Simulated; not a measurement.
# TiH₂O (singlet): trial inputs and their diagnosis at a displaced geometry (v1)

2 inputs are run for TiH₂O (singlet) as typed; the log has to tell whether the result can be used and what must change.

Program: an electronic-structure code, Gaussian basis. Level of theory: the settings change from run to run. These are calculated values, not measurements.

23 further runs of the same task are left out: 2 for a known fault of the program, 10 that didn't finish, 11 set aside as unsound or not needed. Runs told in other sessions of the task aren't counted.

### 1 What is computed

The geometry is a PBE0/def2-TZVP stationary point (not a proven minimum) with its atoms shifted at random (size 0.040 Å).

4 atoms, charge 0, spin multiplicity 1.

Atoms are counted from 1 here; the program's logs count them from 0.

Bond lengths: Ti1–O2 2.056 Å, O2–H3 1.065 Å, O2–H4 0.959 Å. Angles: Ti1–O2–H3 104.0°, Ti1–O2–H4 104.9°, H3–O2–H4 108.3°.

### 2 Input 1

File in.yaml:

```yaml
crystal:
  periodic: [false, false, false]
  atoms:
    - {symbol: Ti, position_ang: [0.017070, 0.003560, 0.569792]}
    - {symbol: O, position_ang: [-0.103735, -0.012582, -1.482224]}
    - {symbol: H, position_ang: [0.469368, 0.834587, -1.780643]}
    - {symbol: H, position_ang: [0.366590, -0.803945, -1.750840]}
basis:
  gaussian: {orbitals: def2-SVP}
correlation: {active_space: {window: {electrons: 0, orbitals: 1}}}
```

Run with:

```bash
dft run in.yaml --threads 1 --pin off --events-out ev --progress --plain --max-ram 2393MiB
```

Standard output:

```text
Functional definition: HF
  name "HF"
  cite "Fock, Z. Phys. 61, 126 (1930) doi:10.1007/BF01340294"
  parent pbe
  exchange = exact_x
  correlation = 0
582 factors; integrals over basis functions are off by at most 1.1e-3 eV
mean field evaluation 1: about -25142.6416 eV, gradient 3.4e1 eV
mean field evaluation 2: about -25142.6455 eV, gradient 3.4e1 eV
mean field evaluation 4: about -25147.3809 eV, gradient 5.4e0 eV
mean field evaluation 8: about -25147.7289 eV, gradient 3.5e-1 eV
mean field evaluation 16: about -25147.7335 eV, gradient 1.2e-1 eV
mean field evaluation 32: about -25147.7434 eV, gradient 4.0e-3 eV
mean field evaluation 64: about -25147.7434 eV, gradient 6.4e-2 eV
mean field evaluation 96: about -25147.5762 eV, gradient 6.6e-1 eV
mean field evaluation 128: about -25147.6713 eV, gradient 2.0e0 eV
mean field evaluation 160: about -25147.7568 eV, gradient 5.4e-2 eV
mean field evaluation 192: about -25147.7251 eV, gradient 3.1e0 eV
mean field evaluation 224: about -25147.7430 eV, gradient 1.9e-1 eV
mean field -25147.74341327 eV, -924.1625246848 hartree, gradient 1.6e-6 eV, S^2 0.000000; 10 other end points of the search recorded, 0 dependent functions left out
reference -25147.74341327 eV, -924.1625246848 hartree; 16, 16 occupied and 39, 39 virtual orbitals, 582 factors
state -25147.74341327 eV, -924.1625246848 hartree
WARN: a failure stopped the search among other active orbitals (see `irrep_search_failure`), so a lower minimum may lie there
Total energy: -25147.74341327 eV, -924.1625246848 hartree
```

Wall time 4.1 s (1 thread of Arm Neoverse V2, shared host).

The program accepted this input and the run converged. From the report: 1 determinant; active occupations 0.00. With so small a space the active step adds no correlation: the energy is the mean field's. The report marks this result as in doubt.

### 3 Input 2

File in.yaml:

```yaml
crystal:
  periodic: [false, false, false]
  atoms:
    - {symbol: Ti, position_ang: [0.017070, 0.003560, 0.569792]}
    - {symbol: O, position_ang: [-0.103735, -0.012582, -1.482224]}
    - {symbol: H, position_ang: [0.469368, 0.834587, -1.780643]}
    - {symbol: H, position_ang: [0.366590, -0.803945, -1.750840]}
basis:
  gaussian: {orbitals: cc-pVDZ}
correlation: {method: fic_mrcisd_q, electrons: all, active_space: {window: {electrons: 2, orbitals: 2}, places: [1, 2]}}
```

The command is unchanged.

Standard output:

```text
Error: invalid value for `correlation.active_space`: name one of window, places and ras
```

Wall time 0.03 s (1 thread of Arm Neoverse V2, shared host).

What is wrong: The run was refused. The active space is defined twice. Cure: keep one definition.

### 4 Summary

```tsv
input	level	ended	cause	time
1	CASSCF(0,1)/def2-SVP	converged		4.1 s
2	MRCISD+Q(2,2)/cc-pVDZ	refused	the active space is defined twice	0.03 s
```

1 converged, 1 refused.
